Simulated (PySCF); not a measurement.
# TMS-CH2F: NMR shifts at several levels of theory

Aim: compute the NMR shifts of TMS-CH2F (`C[Si](C)(C)CF`) at several levels, and see how far they spread and what each costs.

Computed with PySCF 2.14.0, with density-fitted response routines of our own, on a single molecule in the gas phase. Atoms are numbered from 0 throughout.

**Measured values to compare with.**

G. Saielli, R. Bini, A. Bagno, Computational 19F NMR. 2. Organic compounds, RSC Adv. 2014, ESI (exp. from Berger-Braun-Kalinowski 1994 and Everett 1995) reports: 19F shift of F5 against CFCl3 (phase not stated) -277 ppm.

How close the calculation comes is told below.

## (1) The starting structure

17 atoms, charge 0, multiplicity 1; geometry from: GFN2-xTB. The atoms were then displaced at random by about 0.03 Å, so the start is not that level's minimum.

Bonds of the start (Å): C0–Si1 1.94, Si1–C2 1.95, Si1–C3 2.02, Si1–C4 1.91, C4–F5 1.41, C0–H6 1.07, C0–H7 1.01, C0–H8 1.17, C2–H9 1.10, C2–H10 1.04, C2–H11 1.03, C3–H12 1.06, C3–H13 1.06, C3–H14 1.05, C4–H15 1.11, C4–H16 1.10.

## (2) Relaxing the molecule at PBE0-D3(BJ)/def2-SVP

The job: settings as JSON, then the geometry in Å.

```
{"job": {"xc": "PBE0", "basis": "def2-SVP", "d3": "d3bj", "grid": 1, "shake": 0.03, "kind": "geom"}, "charge": 0, "multiplicity": 1}
C     -0.579880    -1.893080     0.205950
Si    -0.022010    -0.050250    -0.055080
C     -1.244330     0.960100    -1.184430
C      1.869700    -0.024950    -0.751980
C      0.019610     0.776740     1.663140
F      0.406680     2.134040     1.581450
H     -0.703790    -2.330070    -0.760350
H      0.080440    -2.383810     0.796120
H     -1.623320    -1.815770     0.725040
H     -0.872840     1.995390    -1.199520
H     -1.246820     0.554900    -2.139550
H     -2.180510     0.967940    -0.749140
H      2.073460     1.010960    -0.836620
H      1.756230    -0.456490    -1.715460
H      2.434790    -0.632960    -0.110820
H     -0.954050     0.850480     2.198790
H      0.744090     0.360300     2.372900
```

Launch:

```
$ OMP_NUM_THREADS=1 python probes_run.py task.json out
```

One launch serves the whole session: the jobs run in the order shown.

What it wrote:

```text
step   0  E = -547.68603950  max force = 0.082125
step   1  E = -547.71927349  max force = 0.024074
step   2  E = -547.72157513  max force = 0.003511
step   3  E = -547.72184363  max force = 0.001420
step   4  E = -547.72187437  max force = 0.000816
step   5  E = -547.72189313  max force = 0.000382
step   6  E = -547.72190343  max force = 0.000592
step   7  E = -547.72191603  max force = 0.000830
step   8  E = -547.72192363  max force = 0.000657
step   9  E = -547.72192532  max force = 0.000390
optimisation converged
```

Run time: 71 s. Hardware: 1 thread of Arm Neoverse V2, shared host; peak memory 0.57 GiB.

Along the way:

```csv
step,energy from step 0 (eV),largest force component (eV/Å)
0,0.0000,4.2230
1,-0.9043,1.2379
2,-0.9670,0.1805
3,-0.9743,0.0730
4,-0.9751,0.0420
5,-0.9756,0.0196
6,-0.9759,0.0304
7,-0.9763,0.0427
8,-0.9765,0.0338
9,-0.9765,0.0201
```

Close pairs (by a distance rule), those that changed most:

```
  bond  before (Å)  after (Å)  change (Å)
Si1–C3       2.016      1.878      -0.138
 C0–H7       1.012      1.102      +0.090
C2–H11       1.032      1.102      +0.069
Si1–C2       1.947      1.878      -0.069
 C0–H8       1.168      1.101      -0.067
C2–H10       1.038      1.102      +0.064
C0–Si1       1.943      1.882      -0.061
C3–H14       1.049      1.102      +0.053
```

The final coordinates are the input of the step that follows.

| at the end point | value |
| --- | --- |
| rotational constants (GHz, main isotopes) | 3.083, 1.868, 1.863 |
| dipole moment (D) | 1.79 |

## (3) NMR shieldings: PBE0/cc-pVDZ

The job: settings as JSON, then the geometry in Å.

```
{"job": {"kind": "nmr", "xc": "PBE0", "basis": "cc-pVDZ", "pop": true}, "charge": 0, "multiplicity": 1}
C     -0.663078    -1.792689     0.271739
Si    -0.018489    -0.049604    -0.026362
C     -1.184831     0.922347    -1.131470
C      1.709616    -0.075690    -0.760810
C      0.096627     0.869810     1.638834
F      0.608339     2.140744     1.406167
H     -0.724592    -2.343309    -0.680977
H      0.000381    -2.361415     0.943163
H     -1.671615    -1.782915     0.714239
H     -0.869771     1.976321    -1.178567
H     -1.191721     0.521013    -2.157569
H     -2.217711     0.893238    -0.748738
H      2.111024     0.949357    -0.794831
H      1.712889    -0.479127    -1.785523
H      2.393694    -0.686218    -0.150362
H     -0.890716     0.972172     2.125386
H      0.757403     0.349434     2.356121
```

With the program's defaults for keys left out, this is: GIAO PBE0/cc-pVDZ NMR shielding, non-relativistic, gas phase.

What it wrote:

```text
coarse grid: 13880 points
cycle   1  E = -547.8975712532  dE =  2.217e-01  |g| = 6.236e-01  |ddm| = 6.973e+00
cycle   2  E = -547.8653210498  dE =  3.225e-02  |g| = 7.578e-01  |ddm| = 2.122e+00
cycle   3  E = -547.9828426516  dE = -1.175e-01  |g| = 8.018e-02  |ddm| = 1.083e+00
cycle   4  E = -547.9840113620  dE = -1.169e-03  |g| = 2.568e-02  |ddm| = 1.433e-01
cycle   5  E = -547.9841528445  dE = -1.415e-04  |g| = 3.387e-03  |ddm| = 4.246e-02
cycle   6  E = -547.9841552106  dE = -2.366e-06  |g| = 1.445e-03  |ddm| = 8.760e-03
final grid: 127456 points
cycle   7  E = -547.9948020645  dE = -2.008e-05  |g| = 9.561e-03  |ddm| = 5.543e-02
cycle   8  E = -547.9947936385  dE =  8.426e-06  |g| = 1.165e-02  |ddm| = 3.403e-02
cycle   9  E = -547.9948245171  dE = -3.088e-05  |g| = 1.016e-03  |ddm| = 1.821e-02
cycle  10  E = -547.9948247004  dE = -1.833e-07  |g| = 1.417e-04  |ddm| = 1.497e-03
cycle  11  E = -547.9948247036  dE = -3.190e-09  |g| = 4.318e-05  |ddm| = 2.468e-04
cycle  12  E = -547.9948247041  dE = -4.677e-10  |g| = 1.318e-05  |ddm| = 1.012e-04
converged SCF energy = -547.9948247041

GIAO shielding tensors (ppm)
atom      isotropic    diamagn.    paramagn.     s11        s22        s33       span
  0 C      200.419     246.396     -45.977    196.111    201.540    203.606      7.495
  1 Si     418.860     888.063    -469.203    406.390    416.084    434.106     27.716
  2 C      200.037     245.936     -45.899    194.765    199.355    205.991     11.226
  3 C      200.207     245.959     -45.752    194.941    199.517    206.163     11.222
  4 C      121.300     246.016    -124.717     75.965     99.458    188.476    112.511
  5 F      476.573     472.063       4.510    432.799    468.371    528.550     95.751
  6 H       31.258      30.167       1.091     27.404     28.672     37.698     10.294
  7 H       31.450      30.236       1.214     27.180     28.800     38.371     11.191
  8 H       31.467      30.248       1.219     27.210     28.824     38.368     11.158
  9 H       30.838      30.140       0.697     26.489     28.842     37.182     10.694
 10 H       31.348      30.157       1.191     27.293     28.831     37.919     10.626
 11 H       31.319      30.227       1.093     27.312     28.306     38.341     11.029
 12 H       30.823      30.155       0.668     26.441     28.908     37.119     10.678
 13 H       31.365      30.175       1.190     27.314     28.804     37.977     10.663
 14 H       31.327      30.248       1.079     27.336     28.288     38.355     11.019
 15 H       27.034      30.239      -3.204     22.841     27.638     30.625      7.784
 16 H       27.051      30.245      -3.194     22.778     27.680     30.696      7.918
```

Wall time 13 s (1 thread of Arm Neoverse V2, shared host); peak memory 0.76 GiB.

Shifts follow as δ = σ(reference) − σ, with reference shieldings (ppm) from runs at the same level and on the same kind of geometry: 1H TMS 31.29, 13C TMS 196.8, 29Si TMS 418.6, 19F CFCl3 200.9. The references are single molecules in the gas phase, so shifts against H2O, NH3, PH3, H3PO4 or CFCl3 are not on the usual liquid scales and can be off by tens of ppm. Atoms listed in one row are averaged.

```
                         atoms                                environment  σ (ppm)  δ (ppm)  measured
                            C4                 sp3 CH2 bonded to F and Si    121.3     75.5         –
                    C0, C2, C3                 methyl carbon bonded to Si    200.2     -3.5         –
                      H15, H16  hydrogen on an sp3 CH2 bonded to F and Si    27.04     4.25         –
H6, H7, H8, H9, H10 and 4 more   hydrogen on a methyl carbon bonded to Si    31.24     0.05         –
                           Si1                      silicon bonded to 4 C    418.9     -0.3         –
                            F5                  fluorine on an sp3 carbon    476.6   -275.6    -277.0
```

Measured data from: G. Saielli, R. Bini, A. Bagno, Computational 19F NMR. 2. Organic compounds, RSC Adv. 2014, ESI (exp. from Berger-Braun-Kalinowski 1994 and Everett 1995), against CFCl3.

Charges from the same density, by scheme (e):

```csv
atoms,Mulliken,IAO,Hirshfeld,ESP fit
"C0, C2, C3",-0.26,-0.71,-0.21,-0.64
Si1,0.33,1.08,0.38,0.80
C4,0.04,-0.24,-0.08,-0.08
F5,-0.25,-0.32,-0.11,-0.22
```

Mayer bond orders: C0–Si1 1.04, Si1–C2 1.06, Si1–C3 1.06, Si1–C4 0.96, C4–F5 0.97.

## (4) NMR shieldings: PBE0/aug-cc-pVDZ

Settings changed since step 3:

```diff
@@ -1,2 +1,2 @@
-{"job": {"kind": "nmr", "xc": "PBE0", "basis": "cc-pVDZ", "pop": true}, "charge": 0, "multiplicity": 1}
+{"job": {"kind": "nmr", "xc": "PBE0", "basis": "aug-cc-pVDZ", "pop": true}, "charge": 0, "multiplicity": 1}
 C     -0.663078    -1.792689     0.271739
```

Method: GIAO PBE0/aug-cc-pVDZ NMR shielding, non-relativistic, gas phase.

What it wrote:

```text
coarse grid: 13880 points
cycle   1  E = -547.9263357042  dE =  2.053e-01  |g| = 5.974e-01  |ddm| = 8.835e+00
cycle   2  E = -547.8908347510  dE =  3.550e-02  |g| = 7.420e-01  |ddm| = 2.227e+00
cycle   3  E = -548.0074683238  dE = -1.166e-01  |g| = 9.046e-02  |ddm| = 1.131e+00
cycle   4  E = -548.0088472255  dE = -1.379e-03  |g| = 2.638e-02  |ddm| = 1.608e-01
cycle   5  E = -548.0089908893  dE = -1.437e-04  |g| = 4.091e-03  |ddm| = 4.759e-02
cycle   6  E = -548.0089945710  dE = -3.682e-06  |g| = 1.516e-03  |ddm| = 1.307e-02
final grid: 127456 points
cycle   7  E = -548.0197524168  dE = -2.689e-05  |g| = 9.318e-03  |ddm| = 1.550e-01
cycle   8  E = -548.0197432584  dE =  9.158e-06  |g| = 1.161e-02  |ddm| = 3.995e-02
cycle   9  E = -548.0197737764  dE = -3.052e-05  |g| = 1.178e-03  |ddm| = 1.937e-02
cycle  10  E = -548.0197740207  dE = -2.443e-07  |g| = 1.680e-04  |ddm| = 1.677e-03
cycle  11  E = -548.0197740253  dE = -4.532e-09  |g| = 4.727e-05  |ddm| = 3.836e-04
cycle  12  E = -548.0197740258  dE = -5.425e-10  |g| = 1.724e-05  |ddm| = 1.377e-04
converged SCF energy = -548.0197740258

GIAO shielding tensors (ppm)
atom      isotropic    diamagn.    paramagn.     s11        s22        s33       span
  0 C      199.455     178.512      20.943    194.507    200.608    203.250      8.744
  1 Si     417.917     861.941    -444.024    406.325    416.214    431.211     24.886
  2 C      198.726     176.301      22.424    193.266    197.682    205.229     11.963
  3 C      198.905     175.898      23.007    193.439    197.829    205.446     12.007
  4 C      118.790     196.436     -77.646     73.118     95.936    187.316    114.198
  5 F      472.195     473.322      -1.127    425.052    470.911    520.622     95.570
  6 H       31.335      24.319       7.017     27.529     28.803     37.675     10.146
  7 H       31.489      23.926       7.563     27.219     28.917     38.330     11.111
  8 H       31.505      24.049       7.456     27.251     28.934     38.330     11.079
  9 H       30.905      23.179       7.726     26.690     28.989     37.038     10.348
 10 H       31.425      23.749       7.676     27.363     29.009     37.904     10.540
 11 H       31.416      23.814       7.602     27.441     28.395     38.412     10.971
 12 H       30.888      22.870       8.018     26.644     29.057     36.963     10.319
 13 H       31.441      23.780       7.661     27.387     28.975     37.960     10.572
 14 H       31.425      23.880       7.546     27.456     28.386     38.434     10.978
 15 H       26.986      25.831       1.155     22.770     27.656     30.530      7.760
 16 H       26.998      25.881       1.117     22.722     27.681     30.592      7.870
```

It took 29 s on 1 thread of Arm Neoverse V2, shared host; peak memory 1.1 GiB.

In short: δ C4 76.3, C0 -3.9, Si1 -1.2, F5 -278.1, H15 4.40, H6 0.08 ppm (means over like atoms).

## (5) Shielding tensors: PBE0/IGLO-III

Settings changed since step 4:

```diff
@@ -1,2 +1,2 @@
-{"job": {"kind": "nmr", "xc": "PBE0", "basis": "aug-cc-pVDZ", "pop": true}, "charge": 0, "multiplicity": 1}
+{"job": {"kind": "nmr", "xc": "PBE0", "basis": "IGLO-III", "pop": true}, "charge": 0, "multiplicity": 1}
 C     -0.663078    -1.792689     0.271739
```

With the program's defaults for keys left out, this is: GIAO PBE0/IGLO-III NMR shielding, non-relativistic, gas phase.

What it wrote:

```text
coarse grid: 13880 points
cycle   1  E = -548.0212086514  dE =  1.477e-01  |g| = 6.604e-01  |ddm| = 2.572e+00
cycle   2  E = -547.9777302992  dE =  4.348e-02  |g| = 8.367e-01  |ddm| = 8.565e-01
cycle   3  E = -548.1102375869  dE = -1.325e-01  |g| = 1.051e-01  |ddm| = 5.017e-01
cycle   4  E = -548.1117433223  dE = -1.506e-03  |g| = 4.028e-02  |ddm| = 5.842e-02
cycle   5  E = -548.1120416251  dE = -2.983e-04  |g| = 5.167e-03  |ddm| = 2.102e-02
cycle   6  E = -548.1120463150  dE = -4.690e-06  |g| = 1.696e-03  |ddm| = 4.178e-03
final grid: 127456 points
cycle   7  E = -548.1178084137  dE = -1.064e-04  |g| = 9.374e-03  |ddm| = 6.470e-02
cycle   8  E = -548.1178004452  dE =  7.968e-06  |g| = 1.138e-02  |ddm| = 1.122e-02
cycle   9  E = -548.1178279688  dE = -2.752e-05  |g| = 1.204e-03  |ddm| = 5.373e-03
cycle  10  E = -548.1178281519  dE = -1.831e-07  |g| = 4.429e-04  |ddm| = 8.213e-04
cycle  11  E = -548.1178281818  dE = -2.995e-08  |g| = 6.153e-05  |ddm| = 2.335e-04
cycle  12  E = -548.1178281826  dE = -8.152e-10  |g| = 1.979e-05  |ddm| = 4.853e-05
converged SCF energy = -548.1178281826

GIAO shielding tensors (ppm)
atom      isotropic    diamagn.    paramagn.     s11        s22        s33       span
  0 C      188.050     250.235     -62.184    183.166    188.672    192.313      9.147
  1 Si     347.648     893.757    -546.109    332.902    345.358    364.684     31.782
  2 C      187.554     250.903     -63.349    181.330    186.589    194.744     13.413
  3 C      187.745     250.913     -63.168    181.522    186.740    194.974     13.453
  4 C      101.684     246.510    -144.826     54.245     77.262    173.546    119.301
  5 F      472.870     463.625       9.244    420.695    472.141    525.773    105.077
  6 H       31.303      29.895       1.408     27.518     28.877     37.513      9.995
  7 H       31.467      30.051       1.417     27.259     28.971     38.173     10.914
  8 H       31.484      30.071       1.413     27.290     28.989     38.172     10.881
  9 H       30.873      29.846       1.027     26.668     29.069     36.881     10.213
 10 H       31.411      30.009       1.402     27.419     29.071     37.744     10.325
 11 H       31.406      30.178       1.229     27.468     28.501     38.251     10.783
 12 H       30.855      29.840       1.015     26.627     29.132     36.804     10.177
 13 H       31.425      30.012       1.413     27.437     29.037     37.801     10.364
 14 H       31.416      30.167       1.249     27.484     28.489     38.274     10.790
 15 H       27.033      29.618      -2.585     23.070     27.535     30.495      7.425
 16 H       27.047      29.615      -2.568     23.021     27.558     30.563      7.542
```

Wall time 44 s (1 thread of Arm Neoverse V2, shared host); peak memory 1.2 GiB.

Key values: δ C4 82.1, C0 -4.0, Si1 -2.3, F5 -298.2, H15 4.33, H6 0.08 ppm (means over like atoms).

## (6) Nuclear shieldings: PBE0/pcSseg-0

Settings changed since step 5:

```diff
@@ -1,2 +1,2 @@
-{"job": {"kind": "nmr", "xc": "PBE0", "basis": "IGLO-III", "pop": true}, "charge": 0, "multiplicity": 1}
+{"job": {"kind": "nmr", "xc": "PBE0", "basis": "pcSseg-0", "pop": true}, "charge": 0, "multiplicity": 1}
 C     -0.663078    -1.792689     0.271739
```

Method: GIAO PBE0/pcSseg-0 NMR shielding, non-relativistic, gas phase.

What it wrote:

```text
coarse grid: 13880 points
cycle   1  E = -547.0117186259  dE =  1.015e-01  |g| = 5.404e-01  |ddm| = 3.877e+00
cycle   2  E = -546.9886462672  dE =  2.307e-02  |g| = 6.666e-01  |ddm| = 1.301e+00
cycle   3  E = -547.0744257134  dE = -8.578e-02  |g| = 5.490e-02  |ddm| = 7.002e-01
cycle   4  E = -547.0749549134  dE = -5.292e-04  |g| = 2.173e-02  |ddm| = 6.550e-02
cycle   5  E = -547.0750554666  dE = -1.006e-04  |g| = 2.167e-03  |ddm| = 2.178e-02
cycle   6  E = -547.0750564977  dE = -1.031e-06  |g| = 9.118e-04  |ddm| = 4.397e-03
final grid: 127456 points
cycle   7  E = -547.0693111375  dE = -1.792e-05  |g| = 5.726e-03  |ddm| = 2.263e-02
cycle   8  E = -547.0693094962  dE =  1.641e-06  |g| = 6.420e-03  |ddm| = 1.208e-02
cycle   9  E = -547.0693196336  dE = -1.014e-05  |g| = 4.127e-04  |ddm| = 6.012e-03
cycle  10  E = -547.0693196563  dE = -2.268e-08  |g| = 1.144e-04  |ddm| = 5.277e-04
cycle  11  E = -547.0693196581  dE = -1.866e-09  |g| = 3.039e-05  |ddm| = 1.285e-04
cycle  12  E = -547.0693196584  dE = -2.151e-10  |g| = 6.172e-06  |ddm| = 3.945e-05
converged SCF energy = -547.0693196584

GIAO shielding tensors (ppm)
atom      isotropic    diamagn.    paramagn.     s11        s22        s33       span
  0 C      197.623     259.856     -62.233    193.323    198.682    200.865      7.542
  1 Si     348.097     877.935    -529.838    334.301    346.805    363.186     28.885
  2 C      197.084     259.088     -62.004    191.915    196.072    203.264     11.349
  3 C      197.294     259.110     -61.817    192.105    196.230    203.545     11.440
  4 C      114.609     259.196    -144.586     67.843     90.439    185.546    117.703
  5 F      507.800     471.761      36.039    439.643    515.751    568.006    128.363
  6 H       32.785      31.347       1.438     28.453     30.192     39.710     11.257
  7 H       32.978      31.388       1.590     28.339     30.375     40.221     11.882
  8 H       32.994      31.409       1.585     28.363     30.392     40.226     11.863
  9 H       32.288      31.080       1.208     27.317     30.388     39.159     11.842
 10 H       32.872      31.305       1.567     28.399     30.317     39.901     11.502
 11 H       32.811      31.332       1.479     28.428     29.858     40.147     11.719
 12 H       32.266      31.076       1.191     27.260     30.437     39.102     11.842
 13 H       32.898      31.317       1.581     28.427     30.309     39.959     11.531
 14 H       32.818      31.348       1.470     28.452     29.846     40.157     11.705
 15 H       28.551      30.987      -2.437     23.963     29.264     32.426      8.462
 16 H       28.565      30.992      -2.427     23.916     29.305     32.473      8.557
```

Wall time 5.9 s (1 thread of Arm Neoverse V2, shared host); peak memory 0.53 GiB.

Key values: δ C4 78.9, C0 -3.8, Si1 0.4, F5 -329.4, H15 4.27, H6 0.09 ppm (means over like atoms).

## (7) Comparing the runs: NMR shifts

Shifts (ppm), means over like atoms, with basis size and wall time (the measured row can stand on another reference than the computed rows):

| run | C4 | C0 | H15 | H6 | Si1 | F5 | functions | time |
| --- | --- | --- | --- | --- | --- | --- | --- | --- |
| PBE0/cc-pVDZ | 75.5 | -3.5 | 4.25 | 0.05 | -0.3 | -275.6 | 143 | 13 s |
| PBE0/aug-cc-pVDZ | 76.3 | -3.9 | 4.40 | 0.08 | -1.2 | -278.1 | 241 | 29 s |
| PBE0/IGLO-III | 82.1 | -4.0 | 4.33 | 0.08 | -2.3 | -298.2 | 329 | 44 s |
| PBE0/pcSseg-0 | 78.9 | -3.8 | 4.27 | 0.09 | 0.4 | -329.4 | 80 | 5.9 s |
| measured | – | – | – | – | – | -277.0 | – | – |

Measured: G. Saielli, R. Bini, A. Bagno, Computational 19F NMR. 2. Organic compounds, RSC Adv. 2014, ESI (exp. from Berger-Braun-Kalinowski 1994 and Everett 1995).

## (8) Outcome

| quantity | value |
| --- | --- |
| rotational constants (main isotopes) | 3.08, 1.87, 1.86 GHz |
| 13C shifts against TMS (PBE0/cc-pVDZ, means over atoms taken as alike) | 75.5, -3.5 ppm |
| 1H shifts against TMS (PBE0/cc-pVDZ, means over atoms taken as alike) | 4.25, 0.05 ppm |
| 29Si shifts against TMS (PBE0/cc-pVDZ) | -0.3 ppm |
| 19F shifts against CFCl3 (PBE0/cc-pVDZ) | -275.6 ppm |
| measured, and computed on the same scale | F5 δ -277.0, -275.6 ppm |
| range of the shift of F5 | -329.4 to -275.6 ppm |

Single values in the summary come from the first run of each kind that ended normally (PBE0/cc-pVDZ), which need not be the best level. The start was shaken at random, so part of the energy gained undoes that. Relaxing lowered the energy by 0.977 eV in 9 steps; the close pair that moved most is Si1–C3, from 2.016 to 1.878 Å. At PBE0/cc-pVDZ: The largest span, 113 ppm, is at C4, where the paramagnetic term is -125 ppm. The one measured 19F shift is missed by +1.4 ppm (computed less measured, unscaled). Vibration, temperature and solvent are missing from the calculation, and it holds one conformer, so part of the miss against the measured shifts is not the functional's. Across the 4 runs the shift of F5 moves most, between -329.4 (PBE0/pcSseg-0) and -275.6 ppm (PBE0/cc-pVDZ). Part of that comes from the computed reference. For the one measured 19F shift, PBE0/aug-cc-pVDZ misses least (1.1 ppm, 29 s) and PBE0/pcSseg-0 most (52.4 ppm, 5.9 s). One molecule ranks no method: errors cancel, and vibration and temperature are missing from all runs.
